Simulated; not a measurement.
**K3Li: how settings move the results**

Aim, for K3Li: test the k-point mesh on the displaced cell.

Computed with an electronic-structure code (DFT PBEsol, scalar-relativistic, plane waves, PAW, unless a step's input says otherwise).

### 1 The structure to begin with

Symmetry: Pm-3m, No. 221, cubic system. Conventional cell: a = 6.185 Å, b = 6.185 Å, c = 6.185 Å, α = 90.00°, β = 90.00°, γ = 90.00°. K (site symmetry 4/mmm) has 8 K at 4.37 Å and 4 Li at 4.37 Å as nearest neighbours. Li (site symmetry m-3m) is surrounded by 12 K at 4.37 Å.

Structure file:

```cif
data_structure
_symmetry_space_group_name_H-M 'P 1'
_symmetry_Int_Tables_number 1
_cell_length_a 6.1852
_cell_length_b 6.1852
_cell_length_c 6.1852
_cell_angle_alpha 90.000
_cell_angle_beta 90.000
_cell_angle_gamma 90.000
_cell_volume 236.62
loop_
_atom_site_label
_atom_site_type_symbol
_atom_site_fract_x
_atom_site_fract_y
_atom_site_fract_z
_atom_site_occupancy
K1 K 0.00000 0.50000 0.50000 1
K2 K 0.50000 0.00000 0.50000 1
K3 K 0.50000 0.50000 0.00000 1
Li1 Li 0.00000 0.00000 0.00000 1
```

Source of the structure: the Materials Project (structure only). It is taken as it stands there.

### 2 The base input

Contents of input.yaml:

```yaml
crystal:
  lattice:
    - [6.185197, 0.0, 0.0]
    - [0.0, 6.185197, 0.0]
    - [0.0, 0.0, 6.185197]
  atoms:
    - { symbol: K, position: [0.0, 0.5, 0.5] }
    - { symbol: K, position: [0.5, 0.0, 0.5] }
    - { symbol: K, position: [0.5, 0.5, 0.0] }
    - { symbol: Li, position: [0.0, 0.0, 0.0] }
basis:
  ecutwfc: 420
kpoints:
  mp_grid: { grid: [8, 8, 8] }
hamiltonian:
  xc: pbesol
scf:
  occupations: { method: gaussian, width: 0.1 }
output:
  forces: true
  stress: true
  eigenvalues: true
  populations: true
```

Its results, from an earlier run: -1187.6643 eV/atom at zero smearing, pressure -0.17 GPa, largest force 0.000 eV/Å, no gap on the mesh, in 7 SCF cycles and 5.2 s.

The runs on the displaced cell use a copy made earlier, with the atoms moved and the axes strained (about 1 %) at random, so that forces and shear stress do not vanish.

### 3 K-point mesh on the displaced cell: 1×1×1

Contents of input.yaml:

```yaml
crystal:
  lattice:
    - [6.1774042181, -0.1241426372, 0.0328462755]
    - [-0.1241426372, 6.232683613, 0.0185234259]
    - [0.0328462755, 0.0185234259, 6.1426994524]
  atoms:
    - { symbol: K, position: [0.0076434926, 0.5073652735, 0.4989486977] }
    - { symbol: K, position: [0.4942017787, -0.0025421676, 0.4995703852] }
    - { symbol: K, position: [0.498255422, 0.5114771913, 0.0106229923] }
    - { symbol: Li, position: [0.0028696041, 0.0136817342, 0.0041773017] }
basis:
  ecutwfc: 420
kpoints:
  mp_grid: { grid: [1, 1, 1] }
hamiltonian:
  xc: pbesol
scf:
  occupations: { method: gaussian, width: 0.1 }
output:
  forces: true
  stress: true
  eigenvalues: true
```

Standard output, cut to the lines that bear on the results:

```text
Warning: RAYON_NUM_THREADS=2 ignored (pool sized by the plan → 2); use --threads N
[...]
Pseudopotentials: kind: paw
Pseudopotential: K, paw, valence charge 9, recommended cutoff 420 eV (normal), K.paw
Pseudopotential: Li, paw, valence charge 3, recommended cutoff 420 eV (normal), Li.paw
Functional definition: PBEsol
[...]
Crystal: 4 atoms, lattice volume = 236.401 Å³
Basis set: ecut = 420 eV, 4629 PW (Γ), exchange–correlation on 90×90×90 points (8 copies of the dense FFT grid, shifted against one another)
Bands: 19, of which v1, the nominal top of the filled ones, is band 15 counted from 1 (14 counted from 0)
Symmetry: 1 space group operations
Space group: P1 (ITA 1), of the structure as read, at distance tolerance 6.2e-5 Å
k-points: 1
[...]
SCF iter   1: F=—  HF=-4750.565567 eV  |F-HF|=—  |Δ(HF+E_count)|=         —  Δρ=1.12e-2  dr2=1.73e0  ethr=1.77e-3  ⟨swp⟩=6.0  Hψ=104  notcnv=0
[...]
SCF iter  11: F=-4750.025747 eV  HF=-4750.025747 eV  |F-HF|=5.77e-9  |Δ(HF+E_count)|=   2.26e-8  Δρ=1.92e-6  dr2=3.06e-8  ethr=1.69e-10  ⟨swp⟩=1.0  Hψ=75  notcnv=0
[...]
SCF converged after 11 iterations
Free energy (F): -4750.025747 eV
[...]
E sigma→0 (E₀):  -4749.986983 eV
Entropy (-TS):   -0.077528 eV (-19.382 meV/atom)
Fermi energy:    2.845595 eV
[...]
--- Forces (eV/Å), atoms counted from 1 ---
  atom   1  K     -0.04626030    -0.03701401     0.02005654
  atom   2  K      0.02822136     0.02024372     0.01986066
  atom   3  K      0.02175446    -0.04464685    -0.04215330
  atom   4  Li    -0.00371798     0.06141554     0.00223509
[...]
--- Stress (GPa, compression-positive) ---
       -1.120621       0.217093      -0.055577
        0.217093       0.578549      -0.024948
       -0.055577      -0.024948      -1.494669
  P = ⅓ Tr σ = -0.6789 GPa (-6.789 kbar)
--- Band table (eV) ---
  k-point 0: bands = ["-45.7129", "-30.0354", "-29.9576", "-29.9366", "-13.6547", "-13.6502", "-13.5805", "-13.5799", "-13.5606", "-13.5418", "-13.4477", "-13.3827", "-13.3634", "-0.6657", "2.7787", "2.9198", "2.9914", "3.0286", "3.0866", "3.1060", "4.6820", "4.6938", "4.7584"]
```

It took 1.2 s on 2 threads of an x86-64 CPU, shared host; peak memory 0.47 GiB.

This run gives -1187.4967 eV/atom at zero smearing, pressure -0.68 GPa, largest force 0.065 eV/Å and a gap of 0.14 eV on the mesh.

### 4 K-point mesh on the displaced cell set to 2×2×2

input.yaml: that of step 3 with these lines changed.

```diff
@@ -13,3 +13,3 @@
 kpoints:
-  mp_grid: { grid: [1, 1, 1] }
+  mp_grid: { grid: [2, 2, 2] }
 hamiltonian:
```

Standard output, cut to the lines that bear on the results:

```text
Warning: RAYON_NUM_THREADS=2 ignored (pool sized by the plan → 2); use --threads N
[...]
[... 4 set-up lines as earlier in the session ...]
[...]
Crystal: 4 atoms, lattice volume = 236.401 Å³
Basis set: ecut = 420 eV, 4629 PW (Γ), exchange–correlation on 90×90×90 points (8 copies of the dense FFT grid, shifted against one another)
Bands: 19, of which v1, the nominal top of the filled ones, is band 15 counted from 1 (14 counted from 0)
[... 2 set-up lines as earlier in the session ...]
k-points: 8
[...]
SCF iter   1: F=—  HF=-4750.623876 eV  |F-HF|=—  |Δ(HF+E_count)|=         —  Δρ=2.47e-3  dr2=7.44e-2  ethr=1.77e-3  ⟨swp⟩=6.9  Hψ=831  notcnv=0
[...]
SCF converged after 6 iterations
Free energy (F): -4750.609870 eV
[...]
E sigma→0 (E₀):  -4750.591159 eV
Entropy (-TS):   -0.037422 eV (-9.355 meV/atom)
Fermi energy:    1.430025 eV
[...]
--- Forces (eV/Å), atoms counted from 1 ---
  atom   1  K     -0.05563619    -0.02293167     0.02608785
  atom   2  K      0.03016695     0.06599263     0.02316810
  atom   3  K      0.02557710    -0.02606748    -0.05153263
  atom   4  Li    -0.00010057    -0.01699991     0.00228394
[...]
--- Stress (GPa, compression-positive) ---
       -0.191429       0.005962       0.014179
        0.005962      -0.185250       0.013463
        0.014179       0.013463      -0.111942
  P = ⅓ Tr σ = -0.1629 GPa (-1.629 kbar)
--- Band table (eV; the first three rows and the last of 8) ---
  k-point 0: bands = ["-45.5755", "-30.2049", "-30.1946", "-30.1927", "-13.8337", "-13.8213", "-13.8088", "-13.7231", "-13.7170", "-13.7117", "-13.7080", "-13.7070", "-13.7065", "-0.6599", "2.2607", "3.0393", "3.1108", "3.1440", "3.1951"]
[...]
```

Wall time 1.4 s (2 threads of an x86-64 CPU, shared host); peak memory 0.54 GiB.

This run gives -1187.6478 eV/atom at zero smearing, pressure -0.16 GPa, largest force 0.076 eV/Å and no gap on the mesh.

### 5 K-point mesh on the displaced cell set to 4×4×4

input.yaml: that of step 4 with these lines changed.

```diff
@@ -13,3 +13,3 @@
 kpoints:
-  mp_grid: { grid: [2, 2, 2] }
+  mp_grid: { grid: [4, 4, 4] }
 hamiltonian:
```

Standard output, cut to the lines that bear on the results:

```text
Warning: RAYON_NUM_THREADS=2 ignored (pool sized by the plan → 2); use --threads N
[...]
[... 4 set-up lines as earlier in the session ...]
[...]
Crystal: 4 atoms, lattice volume = 236.401 Å³
Basis set: ecut = 420 eV, 4629 PW (Γ), exchange–correlation on 90×90×90 points (8 copies of the dense FFT grid, shifted against one another)
Bands: 19, of which v1, the nominal top of the filled ones, is band 15 counted from 1 (14 counted from 0)
[... 2 set-up lines as earlier in the session ...]
k-points: 36 of 64 (time reversal used)
[...]
SCF iter   1: F=—  HF=-4750.611717 eV  |F-HF|=—  |Δ(HF+E_count)|=         —  Δρ=1.26e-3  dr2=4.53e-3  ethr=1.77e-3  ⟨swp⟩=6.3  Hψ=3767  notcnv=0
[...]
SCF converged after 7 iterations
Free energy (F): -4750.609412 eV
[...]
E sigma→0 (E₀):  -4750.598614 eV
Entropy (-TS):   -0.021597 eV (-5.399 meV/atom)
Fermi energy:    1.716233 eV
[...]
--- Forces (eV/Å), atoms counted from 1 ---
  atom   1  K     -0.05957143    -0.02376665     0.03088990
  atom   2  K      0.03698867     0.06567213     0.02763629
  atom   3  K      0.02970957    -0.02854389    -0.05496723
  atom   4  Li    -0.00712744    -0.01336238    -0.00355948
[...]
--- Stress (GPa, compression-positive) ---
       -0.153568       0.109923      -0.027224
        0.109923      -0.115210      -0.002236
       -0.027224      -0.002236      -0.180028
  P = ⅓ Tr σ = -0.1496 GPa (-1.496 kbar)
--- Band table (eV; the first three rows and the last of 36) ---
  k-point 0: bands = ["-45.6597", "-30.1674", "-30.1571", "-30.1552", "-13.7836", "-13.7709", "-13.7581", "-13.6976", "-13.6915", "-13.6850", "-13.6723", "-13.6715", "-13.6711", "-0.6652", "2.3111", "3.0143", "3.0841", "3.1174", "3.1718"]
[...]
```

Run time: 6.1 s. Hardware: 2 threads of an x86-64 CPU, shared host; peak memory 0.59 GiB.

Read-out: -1187.6497 eV/atom at zero smearing, pressure -0.15 GPa, largest force 0.080 eV/Å and no gap on the mesh.

### 6 Summary: the k-point mesh on the displaced cell

ΔE: energy per atom at zero smearing, less that of the run at 6×6×6. Pressure is positive in compression.

```
 mesh  ΔE (meV/atom)  pressure (GPa)  largest change of a force component (eV/Å)  gap on the mesh (eV)  irreducible points  SCF cycles  CPU time
1×1×1            167           -0.68                                       0.074                 0.141                   1          11     1.8 s
2×2×2           16.3           -0.16                                       0.008                  none                   8           6     2.5 s
4×4×4           14.4           -0.15                                       0.001                  none                  36           7      11 s
6×6×6           0.00           -0.15                                       0.000                  none                 112           7      35 s
```

The times were taken beside other jobs on the same host; read them as orders of magnitude.

### 7 What came out

```
                                                                  quantity                                   value
k-point mesh on the displaced cell: within 10 and 1 meV/atom of 6×6×6 from  none of the others; none of the others
```

In words: The energy still moves by 14.4 meV/atom between the last two values of the k-point mesh on the displaced cell, so 1 meV/atom is not shown to be reached. The gaps on the coarsest meshes are artefacts of sampling: the crystal is a metal on the dense ones. Forces stay within 0.01 eV/Å of the reference from 2×2×2 on.
